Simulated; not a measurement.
# InPt: a listed cell, distorted in several ways

Aim: see how energy, forces, stress and gap of InPt answer to further strains and shifts, swapped elements. Nothing is relaxed unless a step says so.

Computed with an electronic-structure code (DFT PBEsol, scalar-relativistic, plane waves, PAW, unless a step's input says otherwise).

### 1 The starting structure

The structure is trigonal, space group R-3m (No. 166). Conventional cell: a = 3.165 Å, b = 3.165 Å, c = 12.986 Å, α = 90.00°, β = 90.00°, γ = 120.00°. In (site symmetry -3m) is surrounded by 6 Pt at 2.83 Å and 6 In at 3.16 Å. Pt (site symmetry -3m) has 6 In at 2.83 Å and 6 Pt at 3.16 Å as nearest neighbours.

Coordinates:

```
In Pt
1.0
     1.58244    0.91362    4.32863
    -1.58244    0.91362    4.32863
     0.00000   -1.82725    4.32863
In Pt
1 1
Direct
  0.50000 0.50000 0.50000
  0.00000 0.00000 0.00000
```

The structure comes from the Materials Project (structure only).

### 2 A change within the space group

What differs from the listed cell: strain xx, yy, zz, yz, xz, xy = +3.3, +3.3, -2.7, +0.0, +0.0, +0.0 %.

File input.yaml:

```yaml
crystal:
  lattice:
    - [1.6341889496, 0.9434994299, 4.210462731]
    - [-1.6341889496, 0.9434994299, 4.210462731]
    - [0.0, -1.88699886, 4.210462731]
  atoms:
    - { symbol: In, position: [0.5, 0.5, 0.5] }
    - { symbol: Pt, position: [0.0, 0.0, 0.0] }
basis:
  ecutwfc: 420
kpoints:
  mp_grid: { grid: [15, 15, 15] }
hamiltonian:
  xc: pbesol
scf:
  occupations: { method: gaussian, width: 0.1 }
output:
  forces: true
  stress: true
  eigenvalues: true
```

Launch:

```
> dft run input.yaml --threads 1 --pin off --max-ram 1331MiB --backend cpu --events-out ev --progress --plain --runs-dir out
```

Standard output, cut to the lines that bear on the results:

```text
Warning: RAYON_NUM_THREADS=1 ignored (pool sized by the plan → 1); use --threads N
[...]
Pseudopotentials: kind: paw
Pseudopotential: In, paw, valence charge 13, recommended cutoff 420 eV (normal), In.paw
Pseudopotential: Pt, paw, valence charge 18, recommended cutoff 420 eV (normal), Pt.paw
Functional definition: PBEsol
[...]
Crystal: 2 atoms, lattice volume = 38.952 Å³
Basis set: ecut = 420 eV, 783 PW (Γ), exchange–correlation on 64×64×64 points (8 copies of the dense FFT grid, shifted against one another)
Bands: 20, of which v1, the nominal top of the filled ones, is band 16 counted from 1 (15 counted from 0)
Symmetry: 12 space group operations
Space group: R-3m (ITA 166), of the structure as read, at distance tolerance 3.4e-5 Å
k-points: 344 of 3375
[...]
SCF iter   1: F=—  HF=-17909.668382 eV  |F-HF|=—  |Δ(HF+E_count)|=         —  Δρ=8.38e-3  dr2=5.17e-2  ethr=1.77e-3  ⟨swp⟩=5.8  Hψ=29809  notcnv=0
[...]
SCF iter   7: F=-17909.658248 eV  HF=-17909.658248 eV  |F-HF|=3.28e-9  |Δ(HF+E_count)|=   1.15e-8  Δρ=4.36e-6  dr2=5.99e-9  ethr=3.23e-10  ⟨swp⟩=5.5  Hψ=26987  notcnv=0
[...]
SCF converged after 7 iterations
Free energy (F): -17909.658248 eV
[...]
E sigma→0 (E₀):  -17909.655149 eV
Entropy (-TS):   -0.006198 eV (-3.099 meV/atom)
Fermi energy:    15.693625 eV
[...]
--- Forces (eV/Å), atoms counted from 1 ---
  atom   1  In     0.00000000     0.00000000     0.00000000
  atom   2  Pt    -0.00000000     0.00000000     0.00000000
[...]
--- Stress (GPa, compression-positive) ---
       -9.095578      -0.000000       0.000000
       -0.000000      -9.095578      -0.000000
        0.000000      -0.000000      -8.085519
  P = ⅓ Tr σ = -8.7589 GPa (-87.589 kbar)
--- Band table (eV; the first three rows and the last of 344) ---
  k-point 0: bands = ["-82.3950", "-36.7271", "-36.5163", "-36.5163", "1.1163", "1.1263", "1.1263", "1.3610", "1.3610", "5.5548", "11.5094", "12.9705", "12.9705", "13.6276", "13.6276", "15.0588", "19.3951", "25.0449", "25.0449", "26.5389"]
[...]
```

Run time: 26 s. Hardware: 1 thread of an x86-64 CPU, shared host; peak memory 0.53 GiB.

### 3 A run with other settings

input.yaml, as its differences from that of step 2:

```diff
@@ -16,5 +16,6 @@
   occupations: { method: gaussian, width: 0.1 }
+  max_iter: 80
 output:
   forces: true
+  EIGENVALUES: true
   stress: true
-  eigenvalues: true
```

Launch:

```
> dft run input.yaml --threads 1 --pin off --max-ram 1331MiB --backend cpu --events-out ev --progress --plain --runs-dir out
```

Standard output:

```text
Error: YAML parse error: error: line 20 column 3: unknown field `EIGENVALUES`, expected one of write_density, write_potential, write_potential_components, volumetric_format, write_bands, fatbands, populations, hubbard, elf, band_densities, bader, dos, optics, efg, charged_corrections, wannier, polarization, topological_invariants, transmission, current_voltage, crpa, pair_interaction, rpa_energy, embedding, core_levels, xc_energy_on_converged_density, boltztrap, local_orbitals, orbitals, eigenstates, states_by_energy, atomic_orbital_hamiltonian, active_space, given_orbital_levels, support_matrices, forces, stress, cutoff_correction, eigenvalues, band_residual_tolerance, publish_guard_bands
  --> <input>:20:3
   |
18 | output:
19 |   forces: true
20 |   EIGENVALUES: true
   |   ^ unknown field `EIGENVALUES`, expected one of write_density, write_potential, write_potential_components, volumetric_format, write_bands, fatbands, populations, hubbard, elf, band_densities, bader, dos, optics, efg, charged_corrections, wannier, polarization, topological_invariants, transmission, current_voltage, crpa, pair_interaction, rpa_energy, embedding, core_levels, xc_energy_on_converged_density, boltztrap, local_orbitals, orbitals, eigenstates, states_by_energy, atomic_orbital_hamiltonian, active_space, given_orbital_levels, support_matrices, forces, stress, cutoff_correction, eigenvalues, band_residual_tolerance, publish_guard_bands
21 |   stress: true
   |
```

Run time: 0.02 s. Hardware: 1 thread, shared host; peak memory 0.05 GiB.

### 4 Reading the log

Nothing was computed: the input was turned down at the start. Its message: «line 20 column 3: unknown field `EIGENVALUES`, expected one of write_density, write_potential, write_potential_components, volumetric_format, ...»

Look at the input: output.EIGENVALUES is true. A key is misspelt, and the program accepts no key that it doesn't know.

The cure: write the keyword in its listed form.

### 5 A change within a subgroup

Against the listed cell: strain xx, yy, zz, yz, xz, xy = -4.3, -0.4, -2.2, +1.3, +0.0, +0.0 %; atoms moved by 0.10 Å root mean square, at most 0.10 Å.

File input.yaml:

```yaml
crystal:
  lattice:
    - [1.5145087809, 0.966028086, 4.2448006651]
    - [-1.5145087809, 0.966028086, 4.2448006651]
    - [0.0, -1.7645380187, 4.2094434191]
  atoms:
    - { symbol: In, position: [0.5315967135, 0.4684032865, 0.5] }
    - { symbol: Pt, position: [-0.0315967135, 0.0315967135, 0.0] }
basis:
  ecutwfc: 420
kpoints:
  mp_grid: { grid: [14, 14, 14] }
hamiltonian:
  xc: pbesol
scf:
  occupations: { method: gaussian, width: 0.1 }
output:
  forces: true
  stress: true
  eigenvalues: true
```

Launch:

```
> dft run input.yaml --threads 1 --pin off --max-ram 1331MiB --backend cpu --events-out ev --progress --plain --runs-dir out
```

Standard output, cut to the lines that bear on the results:

```text
Warning: RAYON_NUM_THREADS=1 ignored (pool sized by the plan → 1); use --threads N
[...]
[... 4 set-up lines as earlier in the session ...]
[...]
Crystal: 2 atoms, lattice volume = 35.005 Å³
Basis set: ecut = 420 eV, 679 PW (Γ), FFT grids on a1−a2, a1−a3, a3, exchange–correlation on 48×48×64 points (8 copies of the dense FFT grid, shifted against one another)
Bands: 20, of which v1, the nominal top of the filled ones, is band 16 counted from 1 (15 counted from 0)
Symmetry: 2 space group operations
Space group: C2 (ITA 5), of the structure as read, at distance tolerance 3.3e-5 Å
k-points: 744 of 2744 (time reversal used)
[...]
SCF iter   1: F=—  HF=-17909.693876 eV  |F-HF|=—  |Δ(HF+E_count)|=         —  Δρ=8.29e-3  dr2=4.04e-2  ethr=1.77e-3  ⟨swp⟩=5.8  Hψ=64291  notcnv=0
[...]
SCF iter   6: F=-17909.685738 eV  HF=-17909.685738 eV  |F-HF|=5.24e-8  |Δ(HF+E_count)|=   5.36e-7  Δρ=1.55e-5  dr2=9.22e-8  ethr=3.23e-10  ⟨swp⟩=5.2  Hψ=70306  notcnv=0
[...]
SCF converged after 6 iterations
Free energy (F): -17909.685738 eV
[...]
E sigma→0 (E₀):  -17909.684305 eV
Entropy (-TS):   -0.002866 eV (-1.433 meV/atom)
Fermi energy:    18.096075 eV
[...]
--- Forces (eV/Å), atoms counted from 1 ---
  atom   1  In    -0.70391928     0.00000000     0.00000000
  atom   2  Pt     0.70392067     0.00000000     0.00000000
[...]
--- Stress (GPa, compression-positive) ---
        4.196463       0.000000       0.000000
        0.000000       1.971445      -3.604147
        0.000000      -3.604146       8.517843
  P = ⅓ Tr σ = 4.8953 GPa (48.953 kbar)
--- Band table (eV; the first three rows and the last of 744) ---
  k-point 0: bands = ["-80.2707", "-34.6463", "-34.3736", "-34.3569", "3.1325", "3.1829", "3.2957", "3.5778", "3.5898", "6.9453", "13.0335", "14.7829", "15.1728", "15.8711", "15.9402", "16.5936", "21.4287", "28.4161", "29.5037", "29.6698"]
[...]
```

It took 70 s on 1 thread of an x86-64 CPU, shared host; peak memory 0.79 GiB.

Sizes of the forces (eV/Å): In1 0.70, Pt2 0.70.

### 6 One element swapped, cell strained: In → Tl, first probe

The change: Tl takes all sites of In, and lengths are scaled by 1.006 as a first guess of the size; strain xx, yy, zz, yz, xz, xy = +2.8, +2.8, +2.8, +0.0, +0.0, +0.0 %.

File input.yaml:

```yaml
crystal:
  lattice:
    - [1.6373640248, 0.9453325605, 4.4788659384]
    - [-1.6373640248, 0.9453325605, 4.4788659384]
    - [0.0, -1.890665121, 4.4788659384]
  atoms:
    - { symbol: Tl, position: [0.5, 0.5, 0.5] }
    - { symbol: Pt, position: [0.0, 0.0, 0.0] }
basis:
  ecutwfc: 420
kpoints:
  mp_grid: { grid: [6, 6, 6] }
hamiltonian:
  xc: pbesol
scf:
  occupations: { method: gaussian, width: 0.1 }
output:
  forces: true
  stress: true
  eigenvalues: true
```

Launch:

```
> dft run input.yaml --threads 1 --pin off --max-ram 1331MiB --backend cpu --events-out ev --progress --plain --runs-dir out
```

Standard output, cut to the lines that bear on the results:

```text
Warning: RAYON_NUM_THREADS=1 ignored (pool sized by the plan → 1); use --threads N
[...]
[... 1 set-up line as earlier in the session ...]
Pseudopotential: Tl, paw, valence charge 13, recommended cutoff 420 eV (normal), Tl.paw
[... 2 set-up lines as earlier in the session ...]
[...]
Crystal: 2 atoms, lattice volume = 41.596 Å³
Basis set: ecut = 420 eV, 813 PW (Γ), FFT grids on a1−a3, a2−a3, a3, exchange–correlation on 48×48×72 points (8 copies of the dense FFT grid, shifted against one another)
Bands: 20, of which v1, the nominal top of the filled ones, is band 16 counted from 1 (15 counted from 0)
[... 1 set-up line as earlier in the session ...]
Space group: R-3m (ITA 166), of the structure as read, at distance tolerance 3.5e-5 Å
k-points: 32 of 216
[...]
SCF iter   1: F=—  HF=-23679.049542 eV  |F-HF|=—  |Δ(HF+E_count)|=         —  Δρ=6.68e-3  dr2=3.03e-2  ethr=1.77e-3  ⟨swp⟩=5.0  Hψ=2702  notcnv=0
[...]
SCF iter   6: F=-23679.044769 eV  HF=-23679.044769 eV  |F-HF|=7.06e-10  |Δ(HF+E_count)|=   4.70e-8  Δρ=2.64e-6  dr2=1.23e-9  ethr=2.74e-10  ⟨swp⟩=2.3  Hψ=2301  notcnv=0
[...]
SCF converged after 6 iterations
Free energy (F): -23679.044769 eV
[...]
E sigma→0 (E₀):  -23679.042209 eV
Entropy (-TS):   -0.005120 eV (-2.560 meV/atom)
Fermi energy:    15.514675 eV
[...]
--- Forces (eV/Å), atoms counted from 1 ---
  atom   1  Tl     0.00000000     0.00000000     0.00000000
  atom   2  Pt     0.00000000    -0.00000000     0.00000000
[...]
--- Stress (GPa, compression-positive) ---
       -7.909723       0.000000      -0.000000
        0.000000      -7.909723      -0.000000
       -0.000000      -0.000000     -10.489889
  P = ⅓ Tr σ = -8.7698 GPa (-87.698 kbar)
--- Band table (eV; the first three rows and the last of 32) ---
  k-point 0: bands = ["-82.4634", "-36.7957", "-36.5878", "-36.5878", "3.4353", "3.6206", "3.6206", "4.0601", "4.0601", "4.8529", "11.4507", "12.9692", "12.9692", "13.6870", "13.6870", "14.3664", "17.5636", "25.3586", "25.3586", "26.1451"]
[...]
```

Wall time 2.9 s (1 thread of an x86-64 CPU, shared host); peak memory 0.33 GiB.

### 7 Substitution of an element, cell strained: In → Tl

input.yaml, as its differences from that of step 6:

```diff
@@ -11,3 +11,3 @@
 kpoints:
-  mp_grid: { grid: [6, 6, 6] }
+  mp_grid: { grid: [15, 15, 15] }
 hamiltonian:
@@ -20 +20,2 @@
   eigenvalues: true
+  populations: true
```

Launch:

```
> dft run input.yaml --threads 1 --pin off --max-ram 1331MiB --backend cpu --events-out ev --progress --plain --runs-dir out
```

Standard output, cut to the lines that bear on the results:

```text
Warning: RAYON_NUM_THREADS=1 ignored (pool sized by the plan → 1); use --threads N
[...]
[... 4 set-up lines as earlier in the session ...]
[...]
Crystal: 2 atoms, lattice volume = 41.596 Å³
Basis set: ecut = 420 eV, 813 PW (Γ), FFT grids on a1−a3, a2−a3, a3, exchange–correlation on 48×48×72 points (8 copies of the dense FFT grid, shifted against one another)
Bands: 20, of which v1, the nominal top of the filled ones, is band 16 counted from 1 (15 counted from 0)
[... 2 set-up lines as earlier in the session ...]
k-points: 344 of 3375
[...]
SCF converged after 7 iterations
Free energy (F): -23679.070169 eV
[...]
E sigma→0 (E₀):  -23679.067606 eV
Entropy (-TS):   -0.005126 eV (-2.563 meV/atom)
Fermi energy:    15.325967 eV
[...]
--- Forces (eV/Å), atoms counted from 1 ---
  atom   1  Tl     0.00000000     0.00000000     0.00000000
  atom   2  Pt    -0.00000000     0.00000000     0.00000000
[...]
--- Stress (GPa, compression-positive) ---
       -8.363753       0.000000      -0.000000
        0.000000      -8.363753      -0.000000
       -0.000000       0.000000      -9.770980
  P = ⅓ Tr σ = -8.8328 GPa (-88.328 kbar)
--- Band table (eV; the first three rows and the last of 344) ---
  k-point 0: bands = ["-82.4868", "-36.8099", "-36.6161", "-36.6161", "3.4601", "3.6562", "3.6562", "4.0827", "4.0827", "4.8593", "11.4260", "12.9358", "12.9358", "13.6719", "13.6719", "14.3685", "17.5624", "25.3734", "25.3734", "26.1614"]
[...]
--- Löwdin populations: 2 sites ---
  site symbol       q [e]
     0     Tl     13.2308
     1     Pt     17.6784
  spilling = 0.002928 (of n_electrons = 31.000000)
```

It took 29 s on 1 thread of an x86-64 CPU, shared host; peak memory 0.51 GiB.

Per atom:

| atom | Löwdin electrons |
| --- | --- |
| Tl1 | 13.23 |
| Pt2 | 17.68 |

### 8 Variant: preconditioner ldos

input.yaml, as its differences from that of step 7:

```diff
@@ -16,6 +16,6 @@
   occupations: { method: gaussian, width: 0.1 }
+  mixing: { preconditioner: ldos }
 output:
   forces: true
+  eigenvalues: true
   stress: true
-  eigenvalues: true
-  populations: true
```

Launch:

```
> dft run input.yaml --threads 1 --pin off --max-ram 1331MiB --backend cpu --events-out ev --progress --plain --runs-dir out
```

Standard output, cut to the lines that bear on the results:

```text
Warning: RAYON_NUM_THREADS=1 ignored (pool sized by the plan → 1); use --threads N
[...]
[... 4 set-up lines as earlier in the session ...]
[...]
Crystal: 2 atoms, lattice volume = 41.596 Å³
Basis set: ecut = 420 eV, 813 PW (Γ), FFT grids on a1−a3, a2−a3, a3, exchange–correlation on 48×48×72 points (8 copies of the dense FFT grid, shifted against one another)
Bands: 20, of which v1, the nominal top of the filled ones, is band 16 counted from 1 (15 counted from 0)
[... 2 set-up lines as earlier in the session ...]
k-points: 344 of 3375
[...]
SCF iter   1: F=—  HF=-23679.077992 eV  |F-HF|=—  |Δ(HF+E_count)|=         —  Δρ=7.51e-3  dr2=4.33e-2  ethr=1.77e-3  ⟨swp⟩=5.0  Hψ=28742  notcnv=0
[...]
SCF iter   6: F=-23679.070169 eV  HF=-23679.070169 eV  |F-HF|=1.76e-9  |Δ(HF+E_count)|=   2.07e-8  Δρ=4.89e-6  dr2=4.75e-9  ethr=3.23e-10  ⟨swp⟩=5.3  Hψ=26864  notcnv=0
[...]
SCF converged after 6 iterations
Free energy (F): -23679.070169 eV
[...]
E sigma→0 (E₀):  -23679.067606 eV
Entropy (-TS):   -0.005126 eV (-2.563 meV/atom)
Fermi energy:    15.325974 eV
[...]
--- Forces (eV/Å), atoms counted from 1 ---
  atom   1  Tl     0.00000000    -0.00000000     0.00000000
  atom   2  Pt     0.00000000    -0.00000000     0.00000000
[...]
--- Stress (GPa, compression-positive) ---
       -8.363773       0.000000      -0.000000
        0.000000      -8.363773       0.000000
       -0.000000       0.000000      -9.771025
  P = ⅓ Tr σ = -8.8329 GPa (-88.329 kbar)
--- Band table (eV; the first three rows and the last of 344) ---
  k-point 0: bands = ["-82.4868", "-36.8099", "-36.6161", "-36.6161", "3.4600", "3.6562", "3.6562", "4.0826", "4.0826", "4.8593", "11.4260", "12.9358", "12.9358", "13.6720", "13.6720", "14.3685", "17.5624", "25.3734", "25.3734", "26.1615"]
[...]
```

It took 20 s on 1 thread of an x86-64 CPU, shared host; peak memory 0.52 GiB.

| run | ending | energy change | pressure (GPa) | gap (eV) | force (eV/Å) | cycles | time |
| --- | --- | --- | --- | --- | --- | --- | --- |
| step 7 | converged | 0 | -8.8 | 0.00 | 0.00 | 7 | 29 s |
| variant | converged | 0.0 meV/atom | -8.8 | 0.00 | 0.00 | 6 | 20 s |

The changed mixing doesn't alter the result here (within 0.5 meV/atom). Cost: 6 SCF cycles against 7.

### 9 One element swapped, cell strained: In → Sc, first probe

The change: Sc takes all sites of In, and lengths are scaled by 1.060 as a first guess of the size; strain xx, yy, zz, yz, xz, xy = +4.4, +4.4, +4.4, +0.0, +0.0, +0.0 %.

File input.yaml:

```yaml
crystal:
  lattice:
    - [1.7524281161, 1.0117648445, 4.7936136861]
    - [-1.7524281161, 1.0117648445, 4.7936136861]
    - [0.0, -2.0235296892, 4.7936136861]
  atoms:
    - { symbol: Sc, position: [0.5, 0.5, 0.5] }
    - { symbol: Pt, position: [0.0, 0.0, 0.0] }
basis:
  ecutwfc: 420
kpoints:
  mp_grid: { grid: [6, 6, 6] }
hamiltonian:
  xc: pbesol
scf:
  occupations: { method: gaussian, width: 0.1 }
output:
  forces: true
  stress: true
  eigenvalues: true
```

Launch:

```
> dft run input.yaml --threads 1 --pin off --max-ram 1331MiB --backend cpu --events-out ev --progress --plain --runs-dir out
```

Standard output, cut to the lines that bear on the results:

```text
[...]
SCF converged after 6 iterations
Free energy (F): -14495.157679 eV
[...]
E sigma→0 (E₀):  -14495.152514 eV
Entropy (-TS):   -0.010331 eV (-5.165 meV/atom)
Fermi energy:    10.153275 eV
[...]
--- Forces (eV/Å), atoms counted from 1 ---
  atom   1  Sc    -0.00000000     0.00000000    -0.00000000
  atom   2  Pt     0.00000000     0.00000000    -0.00000000
[...]
--- Stress (GPa, compression-positive) ---
      -16.401481       0.000000       0.000000
       -0.000000     -16.401481       0.000000
        0.000000       0.000000     -31.702670
  P = ⅓ Tr σ = -21.5019 GPa (-215.019 kbar)
--- Band table (eV; the first three rows and the last of 32) ---
  k-point 0: bands = ["-87.2555", "-41.5918", "-41.3251", "-41.3251", "-39.9559", "-18.5675", "-18.5511", "-18.5511", "4.3185", "7.0362", "8.2086", "8.2086", "8.4583", "8.4583", "10.7305", "11.7004", "11.7384", "11.7384", "12.7977"]
[...]
```

Wall time 3 s (1 thread of an x86-64 CPU, shared host); peak memory 0.35 GiB.

### 10 One element swapped, cell strained: In → Sc

input.yaml, as its differences from that of step 9:

```diff
@@ -11,3 +11,3 @@
 kpoints:
-  mp_grid: { grid: [6, 6, 6] }
+  mp_grid: { grid: [15, 15, 15] }
 hamiltonian:
```

Launch:

```
> dft run input.yaml --threads 1 --pin off --max-ram 1331MiB --backend cpu --events-out ev --progress --plain --runs-dir out
```

Standard output, cut to the lines that bear on the results:

```text
Warning: RAYON_NUM_THREADS=1 ignored (pool sized by the plan → 1); use --threads N
[...]
[... 1 set-up line as earlier in the session ...]
Pseudopotential: Sc, paw, valence charge 11, recommended cutoff 420 eV (normal), Sc.paw
[... 2 set-up lines as earlier in the session ...]
[...]
Crystal: 2 atoms, lattice volume = 50.996 Å³
Basis set: ecut = 420 eV, 995 PW (Γ), FFT grids on a1−a3, a2−a3, a3, exchange–correlation on 48×48×72 points (8 copies of the dense FFT grid, shifted against one another)
Bands: 19, of which v1, the nominal top of the filled ones, is band 15 counted from 1 (14 counted from 0)
[... 1 set-up line as earlier in the session ...]
Space group: R-3m (ITA 166), of the structure as read, at distance tolerance 3.7e-5 Å
k-points: 344 of 3375
[...]
SCF iter   1: F=—  HF=-14495.170364 eV  |F-HF|=—  |Δ(HF+E_count)|=         —  Δρ=6.04e-3  dr2=3.06e-2  ethr=1.77e-3  ⟨swp⟩=3.2  Hψ=24977  notcnv=0
[...]
SCF iter   6: F=-14495.165670 eV  HF=-14495.165670 eV  |F-HF|=3.49e-9  |Δ(HF+E_count)|=   1.36e-8  Δρ=6.46e-6  dr2=2.11e-8  ethr=3.45e-10  ⟨swp⟩=4.3  Hψ=21214  notcnv=0
[...]
SCF converged after 6 iterations
Free energy (F): -14495.165670 eV
[...]
E sigma→0 (E₀):  -14495.157021 eV
Entropy (-TS):   -0.017300 eV (-8.650 meV/atom)
Fermi energy:    10.204809 eV
[...]
--- Forces (eV/Å), atoms counted from 1 ---
  atom   1  Sc    -0.00000000     0.00000000    -0.00000000
  atom   2  Pt     0.00000000     0.00000000     0.00000000
[...]
--- Stress (GPa, compression-positive) ---
      -16.632019      -0.000000       0.000000
        0.000000     -16.632019       0.000000
        0.000000       0.000000     -31.233799
  P = ⅓ Tr σ = -21.4993 GPa (-214.993 kbar)
--- Band table (eV; the first three rows and the last of 344) ---
  k-point 0: bands = ["-87.2891", "-41.5980", "-41.3698", "-41.3698", "-39.9260", "-18.5471", "-18.5175", "-18.5175", "4.3152", "7.0293", "8.1762", "8.1762", "8.4392", "8.4392", "10.7456", "11.7039", "11.7664", "11.7664", "12.8165"]
[...]
```

Wall time 21 s (1 thread of an x86-64 CPU, shared host); peak memory 0.56 GiB.

### 11 Results

```
step                                                case  energy (meV/atom)  pressure (GPa)  largest force (eV/Å)  gap on the mesh (eV)
   2                     a change within the space group               +0.0            -8.8                  0.00                  0.00
   5                          a change within a subgroup             -14.6*             4.9                  0.70                  0.00
   7  substitution of an element, cell strained: In → Tl                n/a            -8.8                  0.00                  0.00
  10         one element swapped, cell strained: In → Sc                n/a           -21.5                  0.00                  0.00
```

Energies are counted from step 2, with the smearing taken to zero; a star marks another k mesh, which can shift energies by itself, so starred rows don't rank against the others. Other atoms or functionals have another zero of energy (n/a). A gap of 0.00 means none on the mesh at this level.

Among the distorted cells of the listed formula and level the largest force, 0.70 eV/Å, comes in step 5, shared by 2 atoms. The distorted cells of the listed formula and level show no gap on the mesh. The runs treat Pt, Tl without spin-orbit coupling.
